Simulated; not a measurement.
**GeHF: one molecule under many settings**

How do the results and run time of GeHF respond when the settings are drawn wide?

Computed with an electronic-structure code, Gaussian basis. Level: the settings change from run to run.

### Step 1. The relaxed structure

The geometry comes from an earlier relaxation with PBE0-D4 in a triple-zeta def2 set; it is a stationary point.

SMILES `[F][GeH]`, 3 atoms, charge 0, spin multiplicity 1.

Atoms are counted from 1 here; the program's logs count them from 0.

Bond lengths: F1–Ge2 1.757 Å, Ge2–H3 1.609 Å. Angles: F1–Ge2–H3 94.2°.

As a file:

```
F     0.67210    1.01263    0.46970
Ge   -0.65786    0.19524   -0.33560
H    -0.02524   -1.27267   -0.14740
```

### Step 2. B3LYP5/cc-pVTZ-DK

This run has charge -1, multiplicity 2, high accuracy, the search for lower states set to light.

Input file in.yaml:

```yaml
crystal:
  periodic: [false, false, false]
  atoms:
    - {symbol: F, position_ang: [0.672104, 1.012635, 0.469698]}
    - {symbol: Ge, position_ang: [-0.657860, 0.195237, -0.335600]}
    - {symbol: H, position_ang: [-0.025244, -1.272673, -0.147399]}
basis:
  gaussian: {orbitals: cc-pVTZ-DK}
total_charge: -1
magnetization: {spin_polarized: true, initial_magnetization: 1}
hamiltonian: {xc: {name: B3LYP5}}
accuracy: high
scf: {lower_state_search: light}
```

Run with:

```sh
$ dft run in.yaml --threads 2 --pin off --events-out ev --progress --plain --max-ram 31744MiB --backend cpu
```

What it wrote:

```text
Functional definition: B3LYP5
  name "B3LYP5"
  cite "Stephens, Devlin, Chabalowski & Frisch, J. Phys. Chem. 98, 11623 (1994) doi:10.1021/j100096a001"
  cite "Becke, Phys. Rev. A 38, 3098 (1988) doi:10.1103/PhysRevA.38.3098"
  cite "Lee, Yang & Parr, Phys. Rev. B 37, 785 (1988) doi:10.1103/PhysRevB.37.785"
  cite "Vosko, Wilk & Nusair, Can. J. Phys. 58, 1200 (1980) doi:10.1139/p80-159"
  parameter a0 = 0.2
  parameter ax = 0.72
  parameter ac = 0.81
  exchange = (1 - a0 - ax)*slater_x + ax*b88_x + a0*exact_x
  correlation = (1 - ac)*vwn5_c + ac*lyp_c
1283 factors; integrals over basis functions are off by at most 4.3e-9 eV
mean field evaluation 1: about -59836.1006 eV, gradient 5.2e1 eV
mean field evaluation 2: about -59826.3324 eV, gradient 8.5e1 eV
mean field evaluation 4: about -59846.0113 eV, gradient 1.0e0 eV
mean field evaluation 8: about -59846.0491 eV, gradient 1.6e-1 eV
mean field evaluation 16: about -59846.0493 eV, gradient 2.0e-4 eV
mean field -59846.04925104 eV, -2199.3017448667 hartree, gradient 5.2e-8 eV, S^2 0.753009; 0 other end points of the search recorded, 0 dependent functions left out
reference -59846.04927922 eV, -2199.3017459021 hartree; 22, 21 occupied and 65, 66 virtual orbitals, 1283 factors
Total energy: -59846.04927922 eV, -2199.3017459021 hartree
Relativity: scalar
```

Run time: 3.6 s. Hardware: 2 threads, shared host.

⟨S²⟩ 0.753.

### Step 3. B97M-V/STO-3G

Options: unrestricted orbitals, finite nuclei.

Input file in.yaml:

```yaml
crystal:
  periodic: [false, false, false]
  atoms:
    - {symbol: F, position_ang: [0.672104, 1.012635, 0.469698]}
    - {symbol: Ge, position_ang: [-0.657860, 0.195237, -0.335600]}
    - {symbol: H, position_ang: [-0.025244, -1.272673, -0.147399]}
basis:
  gaussian: {orbitals: STO-3G, nuclear_model: gaussian}
magnetization: {spin_polarized: true, initial_magnetization: 0}
hamiltonian: {xc: {name: B97M-V}}
output: {forces: true}
```

Launched as before.

What it wrote:

```text
Functional definition: B97M-V
  name "B97M-V"
  cite "Mardirossian & Head-Gordon, J. Chem. Phys. 142, 074111 (2015) doi:10.1063/1.4907719"
  cite "Becke, J. Chem. Phys. 107, 8554 (1997) doi:10.1063/1.475007"
  cite "Vydrov & Van Voorhis, J. Chem. Phys. 133, 244103 (2010) doi:10.1063/1.3521275"
  # Of w^i u^j: cxij and so on, Table III.
  parameter cx00 = 1.000
  parameter cx01 = 1.308
  parameter cx02 = 1.901
  parameter cx10 = 0.416
  parameter cx11 = 3.070
  parameter css00 = 1.000
  parameter css02 = -1.855
  parameter css10 = -5.668
  parameter css32 = -20.497
  parameter css42 = -20.364
  parameter cos00 = 1.000
  parameter cos01 = 1.573
  parameter cos03 = -6.298
  parameter cos10 = 2.535
  parameter cos32 = -6.427
  parameter b = 6.0
  parameter c = 0.01
  gx(w, u) = cx00 + cx01*u + cx02*u^2 + (cx10 + cx11*u)*w
  gss(w, u) = css00 + css02*u^2 + css10*w + (css32*w^3 + css42*w^4)*u^2
  gos(w, u) = cos00 + cos01*u + cos03*u^3 + cos10*w + cos32*w^3*u^2
  exchange = spin_sum(e_x_unif_s*gx(b97_w, b97_u_x))
  correlation = spin_sum(e_c_pw_mod_same_spin*gss(b97_w, b97_u_same))
      + integral(e_c_pw_mod_opposite_spin*gos(b97_w_opposite, b97_u_opposite)) + vv10(b, c)
263 factors; integrals over basis functions are off by at most 2.8e-5 eV
mean field evaluation 1: about -58491.9818 eV, gradient 7.0e1 eV
mean field evaluation 2: about -58453.7614 eV, gradient 1.1e2 eV
mean field evaluation 4: about -58547.2473 eV, gradient 3.2e1 eV
mean field evaluation 8: about -58553.4116 eV, gradient 1.3e-1 eV
mean field evaluation 16: about -58553.3977 eV, gradient 1.5e-5 eV
mean field -58553.39773534 eV, -2151.7976778552 hartree, gradient 1.6e-5 eV, S^2 0.000000; 1 other end points of the search recorded, 0 dependent functions left out
the calculation of the forces begins
reference -58553.39775545 eV, -2151.7976785943 hartree; 21, 21 occupied and 3, 3 virtual orbitals, 263 factors
Total energy: -58553.39775545 eV, -2151.7976785943 hartree
Atom 0 at     0.672104     1.012635     0.469698 Å, force    -2.083151    -1.551929    -1.289860 eV/Å
Atom 1 at    -0.657860     0.195237    -0.335600 Å, force     2.660771    -0.359408     1.401773 eV/Å
Atom 2 at    -0.025244    -1.272673    -0.147399 Å, force    -0.577620     1.911337    -0.111913 eV/Å
Dipole moment:     0.038274     0.004096     0.021136 e Å
```

Run time: 1.2 s. Hardware: 2 threads, shared host.

Largest force 3.029 eV/Å, dipole 0.21 D, ⟨S²⟩ 0.000.

### Step 4. SPW92/def2-TZVP

Changes to in.yaml since step 3:

```diff
@@ -7,5 +7,4 @@
 basis:
-  gaussian: {orbitals: STO-3G, nuclear_model: gaussian}
-magnetization: {spin_polarized: true, initial_magnetization: 0}
-hamiltonian: {xc: {name: B97M-V}}
+  gaussian: {orbitals: def2-TZVP}
+hamiltonian: {xc: {name: SPW92}}
 output: {forces: true}
```

Launched as before.

What it wrote:

```text
Functional definition: SPW92
  name "SPW92"
  cite "Dirac, Proc. Camb. Phil. Soc. 26, 376 (1930) doi:10.1017/S0305004100016108"
  cite "Slater, Phys. Rev. 81, 385 (1951) doi:10.1103/PhysRev.81.385"
  cite "Perdew & Wang, Phys. Rev. B 45, 13244 (1992) doi:10.1103/PhysRevB.45.13244"
  exchange = slater_x
  correlation = pw_c
558 factors; their error is unknown
mean field evaluation 1: about -59146.5376 eV, gradient 4.4e1 eV
mean field evaluation 2: about -59106.1682 eV, gradient 1.6e2 eV
mean field evaluation 4: about -59149.0430 eV, gradient 8.6e0 eV
mean field evaluation 8: about -59149.1290 eV, gradient 1.8e-1 eV
mean field evaluation 16: about -59149.1173 eV, gradient 5.9e-5 eV
mean field -59149.11730678 eV, -2173.6899683123 hartree, gradient 5.9e-5 eV, S^2 0.000000; 0 other end points of the search recorded, 0 dependent functions left out
the calculation of the forces begins
reference -59149.11732874 eV, -2173.6899691196 hartree; 21, 21 occupied and 64, 64 virtual orbitals, 558 factors
Total energy: -59149.11732874 eV, -2173.6899691196 hartree
Atom 0 at     0.672104     1.012635     0.469698 Å, force    -0.056046    -0.065459    -0.037191 eV/Å
Atom 1 at    -0.657860     0.195237    -0.335600 Å, force    -0.017754     0.171501     0.008393 eV/Å
Atom 2 at    -0.025244    -1.272673    -0.147399 Å, force     0.073800    -0.106042     0.028798 eV/Å
Dipole moment:    -0.286311    -0.157257    -0.171399 e Å
```

It took 0.4 s on 2 threads, shared host.

Largest force 0.173 eV/Å, dipole 1.77 D.

### Step 5. B3LYP5/aug-cc-pVTZ

Changes to in.yaml since step 4:

```diff
@@ -7,4 +7,4 @@
 basis:
-  gaussian: {orbitals: def2-TZVP}
-hamiltonian: {xc: {name: SPW92}}
+  gaussian: {orbitals: aug-cc-pVTZ}
+hamiltonian: {xc: {name: B3LYP5}}
 output: {forces: true}
```

Same command.

What it wrote:

```text
Functional definition: B3LYP5
  name "B3LYP5"
  cite "Stephens, Devlin, Chabalowski & Frisch, J. Phys. Chem. 98, 11623 (1994) doi:10.1021/j100096a001"
  cite "Becke, Phys. Rev. A 38, 3098 (1988) doi:10.1103/PhysRevA.38.3098"
  cite "Lee, Yang & Parr, Phys. Rev. B 37, 785 (1988) doi:10.1103/PhysRevB.37.785"
  cite "Vosko, Wilk & Nusair, Can. J. Phys. 58, 1200 (1980) doi:10.1139/p80-159"
  parameter a0 = 0.2
  parameter ax = 0.72
  parameter ac = 0.81
  exchange = (1 - a0 - ax)*slater_x + ax*b88_x + a0*exact_x
  correlation = (1 - ac)*vwn5_c + ac*lyp_c
762 factors; their error is unknown
mean field evaluation 1: about -59247.6996 eV, gradient 4.2e1 eV
mean field evaluation 2: about -59231.0516 eV, gradient 1.1e2 eV
mean field evaluation 4: about -59250.3203 eV, gradient 3.2e0 eV
mean field evaluation 8: about -59250.3386 eV, gradient 2.4e-2 eV
mean field evaluation 16: about -59250.5349 eV, gradient 3.2e-5 eV
mean field -59250.53492038 eV, -2177.4169968690 hartree, gradient 3.2e-5 eV, S^2 0.000000; 0 other end points of the search recorded, 0 dependent functions left out
the calculation of the forces begins
reference -59250.53513796 eV, -2177.4170048649 hartree; 21, 21 occupied and 107, 107 virtual orbitals, 762 factors
Total energy: -59250.53513796 eV, -2177.4170048649 hartree
Atom 0 at     0.672104     1.012635     0.469698 Å, force     0.294373     0.192410     0.179449 eV/Å
Atom 1 at    -0.657860     0.195237    -0.335600 Å, force    -0.307216    -0.138460    -0.180736 eV/Å
Atom 2 at    -0.025244    -1.272673    -0.147399 Å, force     0.012843    -0.053950     0.001286 eV/Å
Dipole moment:    -0.316870    -0.163318    -0.188568 e Å
```

Wall time 1.5 s (2 threads, shared host).

Largest force 0.395 eV/Å, dipole 1.94 D.

### Step 6. LC-wPBE/cc-pVDZ

Options: charge -1, multiplicity 2, atoms shaken by 0.03 Å, density fitting with cc-pVTZ-jkfit.

Input file in.yaml:

```yaml
crystal:
  periodic: [false, false, false]
  atoms:
    - {symbol: F, position_ang: [0.678845, 1.022968, 0.443775]}
    - {symbol: Ge, position_ang: [-0.657691, 0.230228, -0.297669]}
    - {symbol: H, position_ang: [-0.008759, -1.277241, -0.140226]}
basis:
  gaussian: {orbitals: cc-pVDZ, fitting: {mean_field: cc-pVTZ-jkfit}}
total_charge: -1
magnetization: {spin_polarized: true, initial_magnetization: 1}
hamiltonian: {xc: {name: LC-wPBE}}
```

Launched as before.

What it wrote:

```text
Functional definition: LC-wPBE
  name "LC-wPBE"
  cite "Vydrov & Scuseria, J. Chem. Phys. 125, 234109 (2006) doi:10.1063/1.2409292"
  cite "Heyd & Scuseria, J. Chem. Phys. 120, 7274 (2004) doi:10.1063/1.1668634"
  cite "Ernzerhof & Perdew, J. Chem. Phys. 109, 3313 (1998) doi:10.1063/1.476928"
  cite "Perdew, Burke & Ernzerhof, Phys. Rev. Lett. 77, 3865 (1996) doi:10.1103/PhysRevLett.77.3865"
  parent pbe
  parameter omega = 0.4/bohr
  exchange = pbe_x_sr(omega) + exact_x_lr(omega)
  correlation = pbe_c
316 factors; integrals over basis functions are off by at most 1.6e-1 eV
316 factors; integrals over basis functions are off by at most 1.6e-6 eV
mean field evaluation 1: about -59238.1850 eV, gradient 3.1e1 eV
mean field evaluation 2: about -59238.4596 eV, gradient 3.4e1 eV
mean field evaluation 4: about -59241.7406 eV, gradient 7.6e-1 eV
mean field evaluation 8: about -59241.7466 eV, gradient 1.4e-2 eV
mean field evaluation 16: about -59241.7467 eV, gradient 9.0e-5 eV
mean field -59241.74665240 eV, -2177.0940339775 hartree, gradient 9.0e-5 eV, S^2 0.756794; 0 other end points of the search recorded, 0 dependent functions left out
reference -59241.74665240 eV, -2177.0940339777 hartree; 22, 21 occupied and 24, 25 virtual orbitals, 316 factors
Total energy: -59241.74665240 eV, -2177.0940339777 hartree
```

Wall time 0.55 s (2 threads, shared host).

⟨S²⟩ 0.757.

(Continued in part 2 of 2.)
